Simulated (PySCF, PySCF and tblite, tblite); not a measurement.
# C₆H₁₂O: conformers and averaged spectra, part 3 of 3

PySCF and tblite. Atoms count from 0. Earlier steps stand in the parts before.

### Step 11. Averages: properties at WP04/pcSseg-1 in chloroform

The job: settings as JSON, then the geometry in Å.

```
{"job": {"study": "conf", "smiles": "COC1CCCC1", "search": {"seed": 2795, "n_embed": 90, "ff_keep": 18, "window": 3.0, "nmax": 8, "temps": [180, 230, 298.15, 330, 400], "t_ref": 298.15, "order": 0.002, "geom": true}, "level": {"nmr": {"xc": "WP04", "basis": "pcSseg-1", "solvent": "chloroform"}, "sp": {"xc": "B3LYP", "basis": "def2-TZVP", "solvent": "chloroform"}, "j": {"xc": "B3LYP", "basis": {"default": "pcSseg-1", "H": "pcJ-1"}, "nuclei": ["H", "F", "P", "Si", "B"], "top": 4}}, "kind": "conf"}, "charge": 0, "multiplicity": 1}
C      2.188988    -0.886103    -1.042537
O      0.939485    -0.283457    -1.158100
C      0.557568     0.498283    -0.046624
C     -0.674654     1.317787    -0.463681
C     -1.894479     0.636267     0.188442
C     -1.367378    -0.707877     0.695163
C      0.059310    -0.371184     1.113089
H      2.992411    -0.140045    -0.877984
H      2.393813    -1.415986    -1.983275
H      2.241990    -1.622451    -0.217316
H      1.409442     1.141024     0.251754
H     -0.722662     1.304045    -1.561744
H     -0.578440     2.369145    -0.154099
H     -2.744554     0.532012    -0.502628
H     -2.251137     1.235256     1.042342
H     -1.335149    -1.437350    -0.130022
H     -1.976156    -1.140936     1.502876
H      0.697959    -1.248369     1.297767
H      0.053840     0.229191     2.039114
```

Log:

```text
conformer  sym    E(xTB)   E(DFT)   G(298.15 K)  weight  dipole/D
    1     C1      0.000    0.000    0.000   0.9896    1.369
    2     C1      0.658    2.182    2.701   0.0104    1.583

mean shielding (ppm) by class
class atoms           180 K      230 K   298.15 K      330 K      400 K
  0 C  0            114.871     114.89    114.947    114.986    115.094
  1 O  1            278.745    278.764    278.823    278.863    278.973
  2 C  2             86.693       86.7     86.723     86.739     86.782
  3 C  3,6          137.389    137.396     137.42    137.435    137.479
  4 C  4,5          143.589    143.583    143.566    143.555    143.522
  5 H  7,8,9         28.459     28.459     28.459      28.46     28.461
  6 H  10             28.15     28.148     28.143     28.139      28.13
  7 H  11,17         29.845     29.845     29.844     29.843     29.841
  8 H  12,18         30.207     30.207     30.206     30.205     30.203
  9 H  13,15          30.04     30.041     30.041     30.041     30.042
 10 H  14,16         30.264     30.264     30.264     30.264     30.264
```

It took 3.5 min on 1 thread of Arm Neoverse V1, shared host. This counts the runs that the step sums up.

The search (ETKDG and KDG, MMFF94s, GFN2-xTB) embedded 90 structures, kept 3 distinct ones after the force field and 2 after xTB; 2 were carried on (window 3.0 kcal/mol at the search's own energies). Energies: B3LYP/def2-TZVP in chloroform with D3(BJ).

Conformer by conformer (298 K):

| no. | group | mirror pair | ΔE xTB | ΔE DFT | ΔG | weight (%) | μ (D) | C0–O1–C2–C3 (°) | A, B, C (GHz) |
| --- | --- | --- | --- | --- | --- | --- | --- | --- | --- |
| 1 | C1 | yes | 0.00 | 0.00 | 0.00 | 99.0 | 1.37 | 168 | 5.06, 1.96, 1.69 |
| 2 | C1 | yes | 0.66 | 2.18 | 2.70 | 1.0 | 1.58 | -67 | 4.35, 2.10, 1.92 |

Energies in kcal/mol. ΔG holds xTB vibrations and rotation, symmetry numbers and mirror pairs.

Weights (%) by temperature:

| no. | 180 K | 230 K | 298 K | 330 K | 400 K |
| --- | --- | --- | --- | --- | --- |
| 1 | 99.9 | 99.7 | 99.0 | 98.5 | 97.1 |
| 2 | 0.1 | 0.3 | 1.0 | 1.5 | 2.9 |

Other ways of weighting, at the same temperature:

| scheme | 1 | 2 | mean μ (D) |
| --- | --- | --- | --- |
| DFT free energy | 99 | 1 | 1.37 |
| DFT energy, symmetry counted | 98 | 2 | 1.37 |
| DFT energy alone | 98 | 2 | 1.37 |
| xTB energy, symmetry counted | 75 | 25 | 1.42 |
| xTB free energy | 88 | 12 | 1.40 |
| lowest conformer only | 100 | 0 | 1.37 |
| equal weights | 50 | 50 | 1.48 |
| conformers found from three starts alone | 100 | 0 | 1.37 |

Shifts against references run at the same level ($^{17}$O H2O 324.9, $^{13}$C TMS 173.1, $^{1}$H TMS 31.55 ppm of shielding), by class of atoms, at 298 K:

| atoms | environment | no. 1 | no. 2 | average | measured |
| --- | --- | --- | --- | --- | --- |
| C2 | sp3 CH bonded to O | 86.4 | 83.3 | 86.4 | 82.2 |
| C0 | methyl carbon bonded to O | 58.3 | 50.4 | 58.2 | – |
| C3, C6 | sp3 CH2 in a ring | 35.7 | 32.6 | 35.7 | 31.4 |
| C4, C5 | sp3 CH2 in a ring | 29.5 | 31.9 | 29.6 | 23.1 |
| H10 | hydrogen on an sp3 CH bonded to O | 3.40 | 4.12 | 3.40 | – |
| H7, H8, H9 | hydrogen on a methyl carbon bonded to O | 3.09 | 3.01 | 3.09 | – |
| H11, H17 | hydrogen on an sp3 CH2 in a ring | 1.70 | 1.84 | 1.70 | – |
| H13, H15 | hydrogen on an sp3 CH2 in a ring | 1.51 | 1.47 | 1.51 | – |
| H12, H18 | hydrogen on an sp3 CH2 in a ring | 1.34 | 1.50 | 1.34 | – |
| H14, H16 | hydrogen on an sp3 CH2 in a ring | 1.28 | 1.29 | 1.28 | – |
| O1 | ether oxygen | 46.1 | 38.1 | 46.1 | – |

Measured: solution, not stated per compound (mostly CDCl3 or CCl4); Pretsch, Buehlmann, Badertscher, Structure Determination of Organic Compounds, 4th ed. (2009).

Couplings (Hz, B3LYP/pcSseg-1+pcJ-1; one pair named for each class), from conformers that hold 100 % of the weight:

| pair | bonds | no. 1 | no. 2 | average |
| --- | --- | --- | --- | --- |
| H11–H12 | 2 | -15.2 | -16.2 | -15.3 |
| H13–H14 | 2 | -13.6 | -13.8 | -13.6 |
| H7–H8 | 2 | -11.5 | -11.6 | -11.5 |
| H12–H14 | 3 | 9.8 | 8.7 | 9.8 |
| H12–H13 | 3 | 8.6 | 7.8 | 8.6 |
| H11–H13 | 3 | 8.6 | 8.4 | 8.6 |
| H13–H15 | 3 | 8.3 | 6.5 | 8.3 |
| H14–H16 | 3 | 7.5 | 6.7 | 7.5 |
| H13–H16 | 3 | 7.2 | 7.6 | 7.2 |
| H10–H12 | 3 | 6.3 | 10.3 | 6.3 |
| H11–H14 | 3 | 5.0 | 7.2 | 5.0 |
| H11–H17 | 4 | 1.7 | 0.6 | 1.7 |
| H11–H16 | 4 | -0.9 | -0.8 | -0.9 |
| H10–H13 | 4 | -0.8 | -0.9 | -0.8 |
| H12–H15 | 4 | -0.7 | -0.6 | -0.7 |
| H11–H15 | 4 | 0.5 | 0.9 | 0.5 |

Effective distances for nuclear Overhauser effects, ⟨r⁻⁶⟩^(−1/6) over all pairs of two classes (Å): H13···H14 1.97; H11···H12 1.99; H10···H12 2.39; H12···H14 2.61; H7···H10 2.67; H11···H13 2.69; H10···H11 2.75; H7···H11 2.87.

### Step 12. Summary of results

The summary covers parts 1 to 3.

```
                                              quantity                                                value
                                            conformers  2; the first in weight is no. 1 (C1), 99 % at 298 K
                               root-mean-square dipole                                               1.37 D
averaged $^{13}$C shifts (WP04/pcSseg-1 in chloroform)                           86.4, 58.2, 35.7, 29.6 ppm
 averaged $^{1}$H shifts (WP04/pcSseg-1 in chloroform)               3.40, 3.09, 1.70, 1.51, 1.34, 1.28 ppm
```

In words: Conformer 1 leads with 99 % at 298 K, and its share goes from 100 % at 180 K to 97 % at 400 K. Against 3 measured $^{13}$C shifts the average misses by 5.0 ppm, the leading conformer alone by 5.0 ppm. Vibration is missing from the shifts, so part of that gap is not the functional's. Among vicinal couplings, H10–H12 differs most between the conformers listed (6.3 for no. 1, 10.3 for no. 2; average 6.3 Hz).
